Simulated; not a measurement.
**SnBr₂F₂: single points with varied inputs**

How do the results and run time of SnBr₂F₂ respond when the settings are drawn wide?

The runs use an electronic-structure code, Gaussian basis; the settings change from run to run.

## (1) The geometry

The structure was relaxed beforehand with PBE0-D4 in a triple-zeta def2 set. Sn takes a core potential in def2 sets; no spin-orbit term is included.

SMILES `[F][Sn]([F])([Br])[Br]`, 5 atoms, charge 0, spin multiplicity 1.

Atoms are counted from 1 here; the program's logs count them from 0.

Bond lengths: F1–Sn2 1.891 Å, Sn2–F3 1.891 Å, Sn2–Br4 2.421 Å, Sn2–Br5 2.421 Å. Angles: F1–Sn2–F3 104.4°, F1–Sn2–Br4 109.1°, F1–Sn2–Br5 109.1°, F3–Sn2–Br4 109.1°, F3–Sn2–Br5 109.1°, Br4–Sn2–Br5 115.4°.

## (2) B2PLYP/def2-SVP

This run has charge -1, multiplicity 2.

Input file in.yaml:

```yaml
crystal:
  periodic: [false, false, false]
  atoms:
    - {symbol: F, position_ang: [0.032062, -0.404663, 1.876376]}
    - {symbol: Sn, position_ang: [0.043207, -0.047218, 0.019423]}
    - {symbol: F, position_ang: [1.477739, -1.081253, -0.650697]}
    - {symbol: Br, position_ang: [-2.027306, -0.839305, -0.952991]}
    - {symbol: Br, position_ang: [0.524298, 2.298839, -0.333512]}
basis:
  gaussian: {orbitals: def2-SVP}
total_charge: -1
magnetization: {spin_polarized: true, initial_magnetization: 1}
hamiltonian: {xc: {name: B2PLYP}}
```

Launch:

```
dft run in.yaml --threads 4 --pin off --events-out ev --progress --plain --max-ram 10444MiB
```

What it wrote:

```text
Functional definition: B2PLYP
  name "B2PLYP"
  cite "Grimme, J. Chem. Phys. 124, 034108 (2006) doi:10.1063/1.2148954"
  cite "Becke, Phys. Rev. A 38, 3098 (1988) doi:10.1103/PhysRevA.38.3098"
  cite "Lee, Yang & Parr, Phys. Rev. B 37, 785 (1988) doi:10.1103/PhysRevB.37.785"
  parameter a = 0.53
  parameter c = 0.27
  exchange = (1 - a)*b88_x + a*exact_x
  correlation = (1 - c)*lyp_c + c*(mp2_os + mp2_ss)
1200 factors; integrals over basis functions are off by at most 1.9e-4 eV
mean field evaluation 1: about -151298.4782 eV, gradient 1.7e1 eV
mean field evaluation 2: about -151298.5923 eV, gradient 1.7e1 eV
mean field evaluation 4: about -151299.8792 eV, gradient 1.6e0 eV
mean field evaluation 8: about -151299.8965 eV, gradient 2.0e-1 eV
mean field evaluation 16: about -151299.8971 eV, gradient 2.2e-4 eV
mean field -151299.89711519 eV, -5560.1686642294 hartree, gradient 2.1e-6 eV, S^2 0.754734; 0 other end points of the search recorded, 0 dependent functions left out
24 core orbitals not correlated: weight in the atoms' cores, before any rotation towards them, 1.000 or more for the frozen orbitals, at most 0.000 for the correlated occupied ones
reference -151299.89728060 eV, -5560.1686703083 hartree; 32, 31 occupied and 62, 63 virtual orbitals, 1200 factors
second order -30.66430297 eV of doubles, -0.00000000 eV of singles
Total energy: -151308.17664240 eV, -5560.4729312426 hartree
```

Wall time 4.2 s (4 threads of Intel Xeon Platinum 8488C, shared host); peak memory 0.52 GiB.

⟨S²⟩ 0.755.

## (3) BLYP/ANO-RCC-VTZP

Set apart from the defaults: atoms shaken by 0.15 Å, high accuracy.

Input file in.yaml:

```yaml
crystal:
  periodic: [false, false, false]
  atoms:
    - {symbol: F, position_ang: [0.342758, -0.515341, 1.842857]}
    - {symbol: Sn, position_ang: [0.043820, -0.085979, -0.061617]}
    - {symbol: F, position_ang: [1.687219, -1.385140, -0.581051]}
    - {symbol: Br, position_ang: [-2.039365, -0.798561, -1.036277]}
    - {symbol: Br, position_ang: [0.603021, 2.217537, -0.393344]}
basis:
  gaussian: {orbitals: ANO-RCC-VTZP}
hamiltonian: {xc: {name: BLYP}}
accuracy: high
```

Same command.

What it wrote:

```text
Functional definition: BLYP
  name "BLYP"
  cite "Becke, Phys. Rev. A 38, 3098 (1988) doi:10.1103/PhysRevA.38.3098"
  cite "Lee, Yang & Parr, Phys. Rev. B 37, 785 (1988) doi:10.1103/PhysRevB.37.785"
  parameter beta = 0.0042
  parameter a = 0.04918
  parameter b = 0.132
  parameter c = 0.2533
  parameter d = 0.349
  exchange = b88_x(beta = beta)
  correlation = lyp_c(a = a, b = b, c = c, d = d)
3809 factors; integrals over basis functions are off by at most 5.0e-9 eV
mean field evaluation 1: about -315360.9206 eV, gradient 6.5e1 eV
mean field evaluation 2: about -315171.7933 eV, gradient 2.9e2 eV
mean field evaluation 4: about -315364.3006 eV, gradient 4.6e1 eV
mean field evaluation 8: about -315367.5554 eV, gradient 3.3e-1 eV
mean field evaluation 16: about -315367.5590 eV, gradient 6.8e-4 eV
mean field -315367.55895456 eV, -11589.5440277708 hartree, gradient 1.5e-8 eV, S^2 0.000000; 0 other end points of the search recorded, 0 dependent functions left out
reference -315367.55900842 eV, -11589.5440297501 hartree; 69, 69 occupied and 145, 145 virtual orbitals, 3809 factors
Total energy: -315367.55900842 eV, -11589.5440297501 hartree
Relativity: scalar
```

Wall time 94 s (4 threads of Intel Xeon Platinum 8488C, shared host); peak memory 1.3 GiB.

## (4) PBE-QIDH/ANO-RCC-VTZP

Options: coordinates scaled by 1.05.

Input file in.yaml:

```yaml
crystal:
  periodic: [false, false, false]
  atoms:
    - {symbol: F, position_ang: [0.033665, -0.424897, 1.970195]}
    - {symbol: Sn, position_ang: [0.045367, -0.049579, 0.020394]}
    - {symbol: F, position_ang: [1.551626, -1.135316, -0.683232]}
    - {symbol: Br, position_ang: [-2.128671, -0.881270, -1.000640]}
    - {symbol: Br, position_ang: [0.550513, 2.413781, -0.350188]}
basis:
  gaussian: {orbitals: ANO-RCC-VTZP}
hamiltonian: {xc: {name: PBE-QIDH}}
```

The command is unchanged.

What it wrote, cut to the lines that bear on the results:

```text
Functional definition: PBE-QIDH
  name "PBE-QIDH"
  cite "Brémond, Sancho-García, Pérez-Jiménez & Adamo, J. Chem. Phys. 141, 031101 (2014) doi:10.1063/1.4890314"
  cite "Perdew, Burke & Ernzerhof, Phys. Rev. Lett. 77, 3865 (1996) doi:10.1103/PhysRevLett.77.3865"
[...]
1545 factors; integrals over basis functions are off by at most 7.8e-4 eV
[...]
mean field -315275.54518343 eV, -11586.1625840511 hartree, gradient 2.5e-6 eV, S^2 0.000000; 0 other end points of the search recorded, 0 dependent functions left out
38 core orbitals not correlated: weight in the atoms' cores, before any rotation towards them, 1.000 or more for the frozen orbitals, at most 0.000 for the correlated occupied ones
reference -315275.54520918 eV, -11586.1625849973 hartree; 31, 31 occupied and 145, 145 virtual orbitals, 1545 factors
second order -43.96413352 eV of doubles, -0.00000000 eV of singles
Total energy: -315290.19992035 eV, -11586.7011356997 hartree
Relativity: scalar
```

It took 16 s on 4 threads of Intel Xeon Platinum 8488C, shared host; peak memory 0.89 GiB.

## (5) BHLYP/STO-3G

Options: finite nuclei, the search for lower states set to off.

Input file in.yaml:

```yaml
crystal:
  periodic: [false, false, false]
  atoms:
    - {symbol: F, position_ang: [0.032062, -0.404663, 1.876376]}
    - {symbol: Sn, position_ang: [0.043207, -0.047218, 0.019423]}
    - {symbol: F, position_ang: [1.477739, -1.081253, -0.650697]}
    - {symbol: Br, position_ang: [-2.027306, -0.839305, -0.952991]}
    - {symbol: Br, position_ang: [0.524298, 2.298839, -0.333512]}
basis:
  gaussian: {orbitals: STO-3G, nuclear_model: gaussian}
hamiltonian: {xc: {name: BHLYP}}
scf: {lower_state_search: off}
```

Same command.

What it wrote, cut to the lines that bear on the results:

```text
Functional definition: BHLYP
  name "BHLYP"
  cite "Becke, J. Chem. Phys. 98, 1372 (1993) doi:10.1063/1.464304"
  cite "Becke, Phys. Rev. A 38, 3098 (1988) doi:10.1103/PhysRevA.38.3098"
  cite "Lee, Yang & Parr, Phys. Rev. B 37, 785 (1988) doi:10.1103/PhysRevB.37.785"
[...]
867 factors; integrals over basis functions are off by at most 3.3e-5 eV
[...]
mean field -306252.25712987 eV, -11254.5628642870 hartree, gradient 8.2e-7 eV, S^2 0.000000; 0 other end points of the search recorded, 0 dependent functions left out
reference -306252.25723248 eV, -11254.5628680581 hartree; 69, 69 occupied and 4, 4 virtual orbitals, 867 factors
Total energy: -306252.25723248 eV, -11254.5628680581 hartree
Checks for a lower state left out: stability, starts, cluster_reference, orbital_swaps, neighbouring_geometries, increment
```

Run time: 0.65 s. Hardware: 4 threads of Intel Xeon Platinum 8488C, shared host.

## (6) PBE-QIDH/def2-mTZVPP

in.yaml, as its differences from that of step 5:

```diff
@@ -9,4 +9,3 @@
 basis:
-  gaussian: {orbitals: STO-3G, nuclear_model: gaussian}
-hamiltonian: {xc: {name: BHLYP}}
-scf: {lower_state_search: off}
+  gaussian: {orbitals: def2-mTZVPP}
+hamiltonian: {xc: {name: PBE-QIDH}}
```

The command is unchanged.

What it wrote, cut to the lines that bear on the results:

```text
Functional definition: PBE-QIDH
  name "PBE-QIDH"
  cite "Brémond, Sancho-García, Pérez-Jiménez & Adamo, J. Chem. Phys. 141, 031101 (2014) doi:10.1063/1.4890314"
  cite "Perdew, Burke & Ernzerhof, Phys. Rev. Lett. 77, 3865 (1996) doi:10.1103/PhysRevLett.77.3865"
[...]
1486 factors; integrals over basis functions are off by at most 2.0e-4 eV
[...]
mean field -151306.60858886 eV, -5560.4153063378 hartree, gradient 5.3e-6 eV, S^2 0.000000; 0 other end points of the search recorded, 0 dependent functions left out
24 core orbitals not correlated: weight in the atoms' cores, before any rotation towards them, 1.000 or more for the frozen orbitals, at most 0.000 for the correlated occupied ones
reference -151306.60860101 eV, -5560.4153067842 hartree; 31, 31 occupied and 101, 101 virtual orbitals, 1486 factors
second order -31.15022785 eV of doubles, -0.00000000 eV of singles
Total energy: -151316.99201029 eV, -5560.7968900371 hartree
```

Run time: 3 s. Hardware: 4 threads of Intel Xeon Platinum 8488C, shared host; peak memory 0.52 GiB.

## (7) PBE0/ANO-RCC-VTZP

Set apart from the defaults: D4 dispersion.

in.yaml, as its differences from that of step 6:

```diff
@@ -9,3 +9,4 @@
 basis:
-  gaussian: {orbitals: def2-mTZVPP}
-hamiltonian: {xc: {name: PBE-QIDH}}
+  gaussian: {orbitals: ANO-RCC-VTZP}
+hamiltonian: {xc: {name: PBE0}, dispersion: d4}
+output: {forces: true}
```

Launched as before.

What it wrote, cut to the lines that bear on the results:

```text
Functional definition: PBE0
  name "PBE0"
  cite "Adamo & Barone, J. Chem. Phys. 110, 6158 (1999) doi:10.1063/1.478522"
  cite "Perdew, Burke & Ernzerhof, Phys. Rev. Lett. 77, 3865 (1996) doi:10.1103/PhysRevLett.77.3865"
  parent pbe
[...]
1543 factors; integrals over basis functions are off by at most 7.7e-4 eV
[...]
mean field -315327.85362666 eV, -11588.0848838839 hartree, gradient 3.6e-5 eV, S^2 0.000000; 0 other end points of the search recorded, 0 dependent functions left out
[...]
reference -315327.85368718 eV, -11588.0848861079 hartree; 69, 69 occupied and 145, 145 virtual orbitals, 1543 factors
Total energy: -315328.00995122 eV, -11588.0906287056 hartree
Relativity: scalar
Atom 0 at     0.032062    -0.404663     1.876376 Å, force     0.006504    -0.012336     0.035264 eV/Å
Atom 1 at     0.043207    -0.047218     0.019423 Å, force    -0.025182     0.024759    -0.021088 eV/Å
Atom 2 at     1.477739    -1.081253    -0.650697 Å, force     0.029570    -0.023145    -0.005092 eV/Å
Atom 3 at    -2.027306    -0.839305    -0.952991 Å, force    -0.016122    -0.007856    -0.007118 eV/Å
Atom 4 at     0.524298     2.298839    -0.333512 Å, force     0.005231     0.018579    -0.001966 eV/Å
Dipole moment:    -0.278503     0.272206    -0.232199 e Å
```

Wall time 17 s (4 threads of Intel Xeon Platinum 8488C, shared host); peak memory 0.95 GiB.

Largest force 0.041 eV/Å, dipole 2.18 D.

## (8) CAM-B3LYP/def2-TZVP

Set apart from the defaults: D3(BJ) with three-body dispersion.

in.yaml, as its differences from that of step 7:

```diff
@@ -9,4 +9,4 @@
 basis:
-  gaussian: {orbitals: ANO-RCC-VTZP}
-hamiltonian: {xc: {name: PBE0}, dispersion: d4}
+  gaussian: {orbitals: def2-TZVP}
+hamiltonian: {xc: {name: CAM-B3LYP}, dispersion: d3bjatm}
 output: {forces: true}
```

Same command.

What it wrote, cut to the lines that bear on the results:

```text
Functional definition: CAM-B3LYP
  name "CAM-B3LYP"
  cite "Yanai, Tew & Handy, Chem. Phys. Lett. 393, 51 (2004) doi:10.1016/j.cplett.2004.06.011"
  cite "Iikura, Tsuneda, Yanai & Hirao, J. Chem. Phys. 115, 3540 (2001) doi:10.1063/1.1383587"
  cite "Becke, Phys. Rev. A 38, 3098 (1988) doi:10.1103/PhysRevA.38.3098"
  cite "Lee, Yang & Parr, Phys. Rev. B 37, 785 (1988) doi:10.1103/PhysRevB.37.785"
  cite "Vosko, Wilk & Nusair, Can. J. Phys. 58, 1200 (1980) doi:10.1139/p80-159"
[...]
  # Exact exchange under (alpha + beta erf(omega r))/r, Becke's under what is left of 1/r.
[...]
1570 factors; their error is unknown
258 factors; integrals over basis functions are off by at most 3.2e-5 eV
[...]
mean field -151369.92981726 eV, -5562.7423185607 hartree, gradient 3.0e-5 eV, S^2 0.000000; 0 other end points of the search recorded, 0 dependent functions left out
[...]
reference -151369.92994568 eV, -5562.7423232803 hartree; 55, 55 occupied and 153, 153 virtual orbitals, 1570 factors
Total energy: -151370.08716104 eV, -5562.7481008382 hartree
Atom 0 at     0.032062    -0.404663     1.876376 Å, force     0.004225    -0.003913     0.001953 eV/Å
Atom 1 at     0.043207    -0.047218     0.019423 Å, force    -0.020444     0.020138    -0.017143 eV/Å
Atom 2 at     1.477739    -1.081253    -0.650697 Å, force     0.002956    -0.003334     0.004133 eV/Å
Atom 3 at    -2.027306    -0.839305    -0.952991 Å, force     0.009413    -0.003115     0.006221 eV/Å
Atom 4 at     0.524298     2.298839    -0.333512 Å, force     0.003850    -0.009775     0.004836 eV/Å
Dipole moment:    -0.265212     0.259209    -0.221115 e Å
```

It took 4.2 s on 4 threads of Intel Xeon Platinum 8488C, shared host; peak memory 0.89 GiB.

Largest force 0.033 eV/Å, dipole 2.07 D.

## (9) B97M-V/def2-TZVP

Set apart from the defaults: charge +1, multiplicity 2.

in.yaml, as its differences from that of step 8:

```diff
@@ -10,3 +10,5 @@
   gaussian: {orbitals: def2-TZVP}
-hamiltonian: {xc: {name: CAM-B3LYP}, dispersion: d3bjatm}
+total_charge: 1
+magnetization: {spin_polarized: true, initial_magnetization: 1}
+hamiltonian: {xc: {name: B97M-V}}
 output: {forces: true}
```

The command is unchanged.

What it wrote, cut to the lines that bear on the results:

```text
Functional definition: B97M-V
  name "B97M-V"
  cite "Mardirossian & Head-Gordon, J. Chem. Phys. 142, 074111 (2015) doi:10.1063/1.4907719"
  cite "Becke, J. Chem. Phys. 107, 8554 (1997) doi:10.1063/1.475007"
  cite "Vydrov & Van Voorhis, J. Chem. Phys. 133, 244103 (2010) doi:10.1063/1.3521275"
  # Of w^i u^j: cxij and so on, Table III.
[...]
  gx(w, u) = cx00 + cx01*u + cx02*u^2 + (cx10 + cx11*u)*w
  gss(w, u) = css00 + css02*u^2 + css10*w + (css32*w^3 + css42*w^4)*u^2
  gos(w, u) = cos00 + cos01*u + cos03*u^3 + cos10*w + cos32*w^3*u^2
[...]
      + integral(e_c_pw_mod_opposite_spin*gos(b97_w_opposite, b97_u_opposite)) + vv10(b, c)
1452 factors; their error is unknown
[...]
mean field -151326.48219426 eV, -5561.1456478656 hartree, gradient 5.5e-6 eV, S^2 0.755413; 8 other end points of the search recorded, 0 dependent functions left out
[...]
reference -151326.48225460 eV, -5561.1456500829 hartree; 55, 54 occupied and 153, 154 virtual orbitals, 1452 factors
Total energy: -151326.48225460 eV, -5561.1456500829 hartree
Atom 0 at     0.032062    -0.404663     1.876376 Å, force    -0.144078     0.233567    -0.590084 eV/Å
Atom 1 at     0.043207    -0.047218     0.019423 Å, force     1.446843    -1.414665     1.206429 eV/Å
Atom 2 at     1.477739    -1.081253    -0.650697 Å, force    -0.508156     0.403951     0.046302 eV/Å
Atom 3 at    -2.027306    -0.839305    -0.952991 Å, force    -0.792759    -0.097895    -0.427307 eV/Å
Atom 4 at     0.524298     2.298839    -0.333512 Å, force    -0.001850     0.875041    -0.235339 eV/Å
Dipole moment:    -0.500885     0.489693    -0.417651 e Å
```

Wall time 2 min (4 threads of Intel Xeon Platinum 8488C, shared host); peak memory 0.97 GiB.

Largest force 2.356 eV/Å, ⟨S²⟩ 0.755.

## (10) All runs side by side

| level | charge | multiplicity | geometry | functions | energy (eV) | time |
| --- | --- | --- | --- | --- | --- | --- |
| B2PLYP/def2-SVP | -1 | 2 | relaxed | 118 | -151308.177 | 4.2 s |
| BLYP/ANO-RCC-VTZP | 0 | 1 | shaken | 214 | -315367.559 | 94 s |
| PBE-QIDH/ANO-RCC-VTZP | 0 | 1 | scaled | 214 | -315290.200 | 16 s |
| BHLYP/STO-3G | 0 | 1 | relaxed | 73 | -306252.257 | 0.65 s |
| PBE-QIDH/def2-mTZVPP | 0 | 1 | relaxed | 156 | -151316.992 | 3 s |
| PBE0/ANO-RCC-VTZP | 0 | 1 | relaxed | 214 | -315328.010 | 17 s |
| CAM-B3LYP/def2-TZVP | 0 | 1 | relaxed | 208 | -151370.087 | 4.2 s |
| B97M-V/def2-TZVP | 1 | 2 | relaxed | 208 | -151326.482 | 2 min |

## (11) Summary of results

| quantity | value |
| --- | --- |
| runs | 8 |
| quickest | BHLYP/STO-3G, 0.65 s |
| slowest | B97M-V/def2-TZVP, 2 min |
| spread of total energies, same state and geometry | 164011.0 eV |
| dipole, same state and geometry | 2.07 to 2.18 D |

In words: B97M-V/def2-TZVP took 186 times as long as BHLYP/STO-3G. The jobs differ in tasks and options as well as level. Total energies at one charge and spin differ by 164011 eV between levels, so only differences within one level mean anything. Some of these runs are scalar-relativistic and others not, which shifts the totals of all-electron atoms past neon by several eV an atom and more; core potentials, where a basis has them, take the core out of the total altogether. At the PBE0-D4/def2-TZVP geometry and in the same state, the sound runs without point charges leave forces up to 0.04 eV/Å (PBE0/ANO-RCC-VTZP).
